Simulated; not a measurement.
# TiAu: ground-state runs

What state does TiAu reach in the cell shown? Runs: free moments from the typed start. The runs shown use PAW.

Method: DFT, LDA, PAW with the program's default frozen-core files, scalar-relativistic.

### 1 The system as given

The structure is hexagonal, space group P-6m2 (No. 187). Conventional cell: a = 2.986 Å, b = 2.986 Å, c = 4.554 Å, α = 90.00°, β = 90.00°, γ = 120.00°. Ti (site symmetry -6m2) is surrounded by 6 Au at 2.86 Å and 6 Ti at 2.99 Å. Around Au (site symmetry -6m2) lie 6 Ti at 2.86 Å and 6 Au at 2.99 Å.

As a file:

```cif
data_structure
_symmetry_space_group_name_H-M 'P-6m2'
_symmetry_Int_Tables_number 187
_cell_length_a 2.9865
_cell_length_b 2.9865
_cell_length_c 4.5540
_cell_angle_alpha 90.000
_cell_angle_beta 90.000
_cell_angle_gamma 120.000
_cell_volume 35.18
loop_
_atom_site_label
_atom_site_type_symbol
_atom_site_symmetry_multiplicity
_atom_site_Wyckoff_symbol
_atom_site_fract_x
_atom_site_fract_y
_atom_site_fract_z
_atom_site_occupancy
Ti1 Ti 1 a 0.00000 0.00000 0.00000 1
Au1 Au 1 d 0.33333 0.66667 0.50000 1
```

The file gives the conventional cell by its symmetry; the runs use the cell typed in the input.

Atoms are numbered in the order of the input: Ti1, Au2.

### 2 Free moments from the typed start, PAW

File input.yaml:

```yaml
crystal:
  lattice:
    - [2.9864759274, 0.0, 0.0]
    - [-1.4932379637, 2.5863640209, 0.0]
    - [0.0, 0.0, 4.554018]
  atoms:
    - { symbol: Ti, position: [0.0, 0.0, 0.0], spin: 1.0 }
    - { symbol: Au, position: [0.3333333333, 0.6666666667, 0.5] }
magnetization:
  spin_polarized: true
kpoints:
  mp_grid: { grid: [12, 12, 6] }
scf:
  occupations: { method: fermi_dirac, width: 0.05 }
  lower_state_search: "off"
hamiltonian:
  xc: lda
  pseudopotentials: { kind: paw }
output:
  forces: true
  stress: true
  eigenvalues: true
```

Command:

```bash
dft run input.yaml --threads 2 --pin off --max-ram 5120MiB --backend cpu --events-out ev --progress --plain --runs-dir out
```

What it wrote:

```text
Engine: dft
Pseudopotentials: kind: paw
Pseudopotential: Ti, paw, valence charge 12, recommended cutoff 420 eV (normal)
Pseudopotential: Au, paw, valence charge 19, recommended cutoff 420 eV (normal)
Functional definition: SPW92
  exchange = slater_x
  correlation = pw_c
Crystal: 2 atoms, lattice volume = 35.176 Å³
Basis set: ecut = 420 eV, 675 PW (Γ)
Bands: 20, of which v1, the nominal top of the filled ones, is band 16 counted from 1 (15 counted from 0)
Symmetry: 12 space group operations
Space group: P-6m2 (ITA 187), of the structure as read, at distance tolerance 3.3e-5 Å
Magnetic group: BNS 187.209 (UNI 1439), of the structure as read, at distance tolerance 3.3e-5 Å
k-points: 76 of 864 (time reversal used)
Non-local potential: Ti, projectors of the file, l = 0: 3, l = 1: 2, l = 2: 3, l = 3: 1
Non-local potential: Au, projectors of the file, l = 0: 3, l = 1: 2, l = 2: 2, l = 3: 1
PAW form: soft (Blöchl's): semilocal exchange-correlation on the pseudo side does not see the compensation charge
PAW frozen core: Ti, regenerated for the run's functional, and the local potential with it (the file was generated under x = pbe(κ = 0.804, μ = 0.2195149727645171), c = pbe(β = 0.06672455060314922))
PAW frozen core: Au, regenerated for the run's functional, and the local potential with it (the file was generated under x = pbe(κ = 0.804, μ = 0.2195149727645171), c = pbe(β = 0.06672455060314922))
PAW one-centre angular grid: Ti, 590 points (default); XC on 64 Gauss nodes
PAW one-centre angular grid: Au, 590 points (default); XC on 64 Gauss nodes
Initial density: superposition of atomic densities (chi_scale 0.1, normalization cell, long waves kept (reshape's long-wave potential 0.00 eV rms))
Starting moments: Σ|m| = 1 μB on 1 of 2 sites
Initial wavefunctions: pseudopotential atomic-orbital guess
Functional: x = slater, c = lda
SCF iter   1: F=—  HF=-15336.735572 eV  |F-HF|=—  |Δ(HF+E_count)|=         —  Δρ=3.54e-1 (↑3.31e-1 ↓3.54e-1)  dr2=3.87e2  dr2_m=1.35e-1  M=0.399 μB ∫|m|=0.620 μB  β_m=0.30  ethr=3.10e-3  ⟨swp⟩=4.0  Hψ=11498  notcnv=0
preconditioner: auto → none  [metal: Δε(μ)=0.014 eV  Ē_g=4.335 eV  σ=0.050 eV  W_gap=0.07  n_scr=8 (ndim 8)  ℏωp=24.2 eV  f_vac=0.000  D(μ)=2.48/eV (n_scr^D=22)  sad-step TF]
SCF iter   2: F=—  HF=-15318.243741 eV  |F-HF|=—  |Δ(HF+E_count)|=    1.85e1  Δρ=1.17e-1 (↑1.17e-1 ↓6.38e-2)  dr2=1.06e1  dr2_m=2.89e-1  M=0.372 μB ∫|m|=0.373 μB  β_m=0.30  ethr=3.10e-3  ⟨swp⟩=4.0  Hψ=9055  notcnv=0
SCF iter   3: F=—  HF=-15316.301878 eV  |F-HF|=—  |Δ(HF+E_count)|=    1.94e0  Δρ=7.11e-2 (↑7.11e-2 ↓3.82e-2)  dr2=4.98e0  dr2_m=1.25e-1  M=0.380 μB ∫|m|=0.381 μB  β_m=0.30  ethr=3.10e-3  ⟨swp⟩=2.6  Hψ=6824  notcnv=0
SCF iter   4: F=—  HF=-15315.607405 eV  |F-HF|=—  |Δ(HF+E_count)|=   6.94e-1  Δρ=2.43e-2 (↑2.43e-2 ↓1.28e-2)  dr2=8.10e-1  dr2_m=3.31e-2  M=0.472 μB ∫|m|=0.473 μB  β_m=0.30  ethr=3.10e-3  ⟨swp⟩=2.3  Hψ=6611  notcnv=0
SCF iter   5: F=—  HF=-15315.543142 eV  |F-HF|=—  |Δ(HF+E_count)|=   6.43e-2  Δρ=1.09e-2 (↑1.09e-2 ↓4.66e-3)  dr2=5.91e-2  dr2_m=1.52e-2  M=0.481 μB ∫|m|=0.483 μB  β_m=1.00  ethr=2.61e-3  ⟨swp⟩=2.0  Hψ=3915  notcnv=0
SCF iter   6: F=—  HF=-15315.546982 eV  |F-HF|=—  |Δ(HF+E_count)|=   3.84e-3  Δρ=2.19e-3 (↑2.19e-3 ↓1.80e-3)  dr2=9.31e-3  dr2_m=7.30e-5  M=0.484 μB ∫|m|=0.485 μB  β_m=0.30  ethr=1.91e-4  ⟨swp⟩=2.0  Hψ=4632  notcnv=0
SCF iter   7: F=—  HF=-15315.549954 eV  |F-HF|=—  |Δ(HF+E_count)|=   2.97e-3  Δρ=7.10e-4 (↑5.54e-4 ↓7.10e-4)  dr2=2.58e-4  dr2_m=7.26e-5  M=0.480 μB ∫|m|=0.481 μB  β_m=0.30  ethr=3.00e-5  ⟨swp⟩=2.2  Hψ=5345  notcnv=0
Mixer restart at iter 7: flushing history
spin-set hold released at iteration 7 (site moments contracting): the magnetisation degrees of freedom join the quasi-Newton model from the next iteration; the mixer history was flushed
SCF iter   8: F=—  HF=-15315.550629 eV  |F-HF|=—  |Δ(HF+E_count)|=   6.75e-4  Δρ=8.65e-4 (↑8.65e-4 ↓4.67e-4)  dr2=2.68e-4  dr2_m=1.10e-4  M=0.473 μB ∫|m|=0.475 μB  β_m=0.62  ethr=8.31e-7  ⟨swp⟩=2.0  Hψ=4174  notcnv=0
SCF iter   9: F=—  HF=-15315.551718 eV  |F-HF|=—  |Δ(HF+E_count)|=   1.09e-3  Δρ=1.50e-3 (↑6.88e-4 ↓1.50e-3)  dr2=3.18e-3  dr2_m=1.02e-4  M=0.463 μB ∫|m|=0.464 μB  β_m=0.58  ethr=8.31e-7  ⟨swp⟩=2.7  Hψ=5930  notcnv=0
SCF iter  10: F=—  HF=-15315.551463 eV  |F-HF|=—  |Δ(HF+E_count)|=   2.55e-4  Δρ=6.76e-4 (↑6.76e-4 ↓5.96e-4)  dr2=1.84e-5  dr2_m=1.27e-4  M=0.444 μB ∫|m|=0.445 μB  β_m=0.79  ethr=8.31e-7  ⟨swp⟩=2.5  Hψ=5534  notcnv=0
SCF iter  11: F=—  HF=-15315.551608 eV  |F-HF|=—  |Δ(HF+E_count)|=   1.45e-4  Δρ=4.75e-4 (↑4.75e-4 ↓3.55e-4)  dr2=8.60e-5  dr2_m=3.65e-5  M=0.419 μB ∫|m|=0.420 μB  β_m=0.70  ethr=5.93e-8  ⟨swp⟩=2.0  Hψ=5645  notcnv=0
SCF iter  12: F=—  HF=-15315.551663 eV  |F-HF|=—  |Δ(HF+E_count)|=   5.46e-5  Δρ=2.34e-4 (↑1.80e-4 ↓2.34e-4)  dr2=5.64e-6  dr2_m=1.26e-5  M=0.397 μB ∫|m|=0.398 μB  β_m=0.75  ethr=5.93e-8  ⟨swp⟩=2.0  Hψ=5516  notcnv=0
SCF iter  13: F=—  HF=-15315.551720 eV  |F-HF|=—  |Δ(HF+E_count)|=   5.72e-5  Δρ=1.51e-4 (↑1.51e-4 ↓1.44e-4)  dr2=2.44e-6  dr2_m=6.58e-6  M=0.376 μB ∫|m|=0.376 μB  β_m=0.80  ethr=1.82e-8  ⟨swp⟩=2.1  Hψ=4952  notcnv=0
SCF iter  14: F=—  HF=-15315.551760 eV  |F-HF|=—  |Δ(HF+E_count)|=   4.05e-5  Δρ=8.56e-5 (↑8.56e-5 ↓8.47e-5)  dr2=7.33e-7  dr2_m=2.21e-6  M=0.352 μB ∫|m|=0.353 μB  β_m=0.47  ethr=7.86e-9  ⟨swp⟩=2.7  Hψ=5279  notcnv=0
SCF iter  15: F=—  HF=-15315.551777 eV  |F-HF|=—  |Δ(HF+E_count)|=   1.63e-5  Δρ=4.69e-5 (↑4.30e-5 ↓4.69e-5)  dr2=1.63e-8  dr2_m=6.46e-7  M=0.335 μB ∫|m|=0.336 μB  β_m=0.92  ethr=3.23e-10  ⟨swp⟩=3.8  Hψ=15039  notcnv=0
iter 16 did not close the SCF: its close was put off for a magnetic moment that had not settled (scf_convergence_deferred on its scf_iter line)
SCF iter  16: F=-15315.551785 eV  HF=-15315.551785 eV  |F-HF|=1.18e-9  |Δ(HF+E_count)|=   8.43e-6  Δρ=7.00e-6 (↑7.00e-6 ↓3.03e-6)  dr2=9.11e-9  dr2_m=5.61e-9  M=0.310 μB ∫|m|=0.311 μB  β_m=0.95  ethr=5.27e-11  ⟨swp⟩=7.2  Hψ=14806  notcnv=0
iter 17 did not close the SCF: its close was put off for a magnetic moment that had not settled (scf_convergence_deferred on its scf_iter line)
SCF iter  17: F=-15315.551785 eV  HF=-15315.551785 eV  |F-HF|=6.92e-9  |Δ(HF+E_count)|=   1.85e-8  Δρ=3.97e-6 (↑2.34e-6 ↓3.97e-6)  dr2=9.27e-9  dr2_m=2.47e-9  M=0.309 μB ∫|m|=0.310 μB  β_m=0.83  ethr=2.94e-11  ⟨swp⟩=2.0  Hψ=10423  notcnv=0
iter 18 did not close the SCF: its close was put off for a magnetic moment that had not settled (scf_convergence_deferred on its scf_iter line)
SCF iter  18: F=-15315.551785 eV  HF=-15315.551785 eV  |F-HF|=8.17e-10  |Δ(HF+E_count)|=   8.28e-9  Δρ=2.18e-6 (↑2.18e-6 ↓2.08e-6)  dr2=7.98e-11  dr2_m=1.44e-9  M=0.309 μB ∫|m|=0.310 μB  β_m=0.91  ethr=2.94e-11  ⟨swp⟩=1.7  Hψ=8161  notcnv=0
iter 19 did not close the SCF: its close was put off for a magnetic moment that had not settled (scf_convergence_deferred on its scf_iter line)
SCF iter  19: F=-15315.551785 eV  HF=-15315.551785 eV  |F-HF|=2.91e-11  |Δ(HF+E_count)|=   1.27e-8  Δρ=5.11e-7 (↑5.07e-7 ↓5.11e-7)  dr2=1.39e-11  dr2_m=7.70e-11  M=0.310 μB ∫|m|=0.311 μB  β_m=0.96  ethr=1.00e-12  ⟨swp⟩=1.0  Hψ=9678  notcnv=0
SCF iter  20: F=-15315.551785 eV  HF=-15315.551785 eV  |F-HF|=1.82e-11  |Δ(HF+E_count)|=  5.35e-10  Δρ=1.38e-7 (↑8.31e-8 ↓1.38e-7)  dr2=2.48e-11  dr2_m=8.78e-13  M=0.310 μB ∫|m|=0.311 μB  ethr=1.00e-12  ⟨swp⟩=1.0  Hψ=8559  notcnv=0
SCF 1 converged in 20 iterations: F = -15315.551785 eV  dr2 = 2.48e-11
SCF converged after 20 iterations
Magnetization: 0.3105 μB (15.6552 up, 15.3448 down)
Absolute magnetization: 0.3114 μB (∫|ρ↑−ρ↓|, with the PAW one-centre terms)
Spin contamination: 0.0023 ħ² per cell (⟨S²⟩ above its minimum at these occupations)
Per-site moments (μB) at R_I (Å): [(0.2238948720826461, 1.1781755942446182), (0.009004011912492468, 1.1781755942446182)]
Free energy (F): -15315.551785 eV
Harris-Foulkes:  -15315.551785 eV  (|F-HF|=1.82e-11)
Internal energy: -15315.524765 eV  (E = F + TS)
E sigma→0 (E₀):  -15315.538275 eV
Entropy (-TS):   -0.027020 eV (-13.510 meV/atom)
Fermi energy:    16.383961 eV
--- Per-component energies (eV) ---
  E_band       = -417.556903
  E_kinetic    = 875.140770
  E_local      = -2778.916444  (includes V_loc(G=0)·N_el)
  E_nonlocal   = 91.248717
  E_hartree    = 1164.284702
  E_xc         = -323.377015
  E_vxc        = -396.656374  (∫ρ·V_xc dr)
  E_paw        = -10421.007900  (= ΣΔE_a)
  E_vpaw       = -536.944518  (= ΣTr[D̂ρ^β])
  E_aug_tail   = 0.001392  (compensation charges beyond the density's cutoff)
  E_ewald      = -3923.747656
  E_core_change = 0.848668  (= ΣΔE_core)
  E_smearing   = -0.027020  (= −TS)
  E_closure    = -0.000000  (closes the sum)
  Σ components = -15315.551785   (vs F -15315.551785, Δ=0.00e0)
--- Forces (eV/Å), atoms counted from 1 ---
  atom   1  Ti    -0.00000000     0.00000000     0.00000000
  atom   2  Au    -0.00000000     0.00000000     0.00000000
  max |Σ_I F_I| component: 8.33e-17 eV/Å
--- Stress (GPa, compression-positive) ---
      -10.836887       0.000000       0.000000
        0.000000     -10.836887       0.000000
        0.000000       0.000000     -12.030139
  P = ⅓ Tr σ = -11.2346 GPa (-112.346 kbar)
--- Band table (eV; the first three rows and the last of 152) ---
  k-point 0 ↑: bands = ["-89.7383", "-41.1059", "-40.9377", "-40.9377", "-40.1537", "-16.7914", "-16.4476", "-16.4476", "7.7302", "10.3107", "11.6990", "11.6990", "12.6564", "12.6564", "15.3605", "16.4817", "17.0667", "17.0667", "18.4802", "18.4802"]
  k-point 1 ↑: bands = ["-89.7383", "-41.1082", "-40.9377", "-40.9377", "-40.1511", "-16.7947", "-16.4476", "-16.4476", "7.9160", "10.4110", "11.6827", "11.6827", "12.6493", "12.6493", "14.5825", "16.3510", "17.1209", "17.1209", "18.4885", "18.4885"]
  k-point 2 ↑: bands = ["-89.7383", "-41.1128", "-40.9377", "-40.9377", "-40.1458", "-16.8012", "-16.4478", "-16.4478", "8.3403", "10.7739", "11.6536", "11.6536", "12.6296", "12.6296", "13.0153", "16.2039", "17.2543", "17.2543", "18.4792", "18.4792"]
  k-point 75 ↓: bands = ["-89.7312", "-41.0890", "-41.0134", "-41.0125", "-39.8931", "-16.5715", "-16.5204", "-16.5199", "11.0454", "11.2327", "11.6225", "11.6477", "11.6770", "15.7986", "15.8775", "16.1794", "16.8474", "18.5344", "20.5401", "21.4812"]
```

Wall time 9.1 s (2 threads of AMD EPYC 7R32 (Zen 2), shared host); peak memory 0.45 GiB.

Read from it: total moment 0.31 μB; site moments Ti1 0.22, Au2 0.01 μB; pressure -11.23 GPa; no gap.

### 3 What came out

| quantity | value |
| --- | --- |
| free moments from the typed start (PAW) | pressure -11.23 GPa; largest moment 0.22 μB; gap none |

In words: Bands cross the Fermi level: the crystal is a metal at this level. Other magnetic orders may lie lower; this is the state that the run reached. Spin-orbit coupling is left out, though the cell holds Au; in elements this heavy it can shift bands and gaps by tenths of an eV.
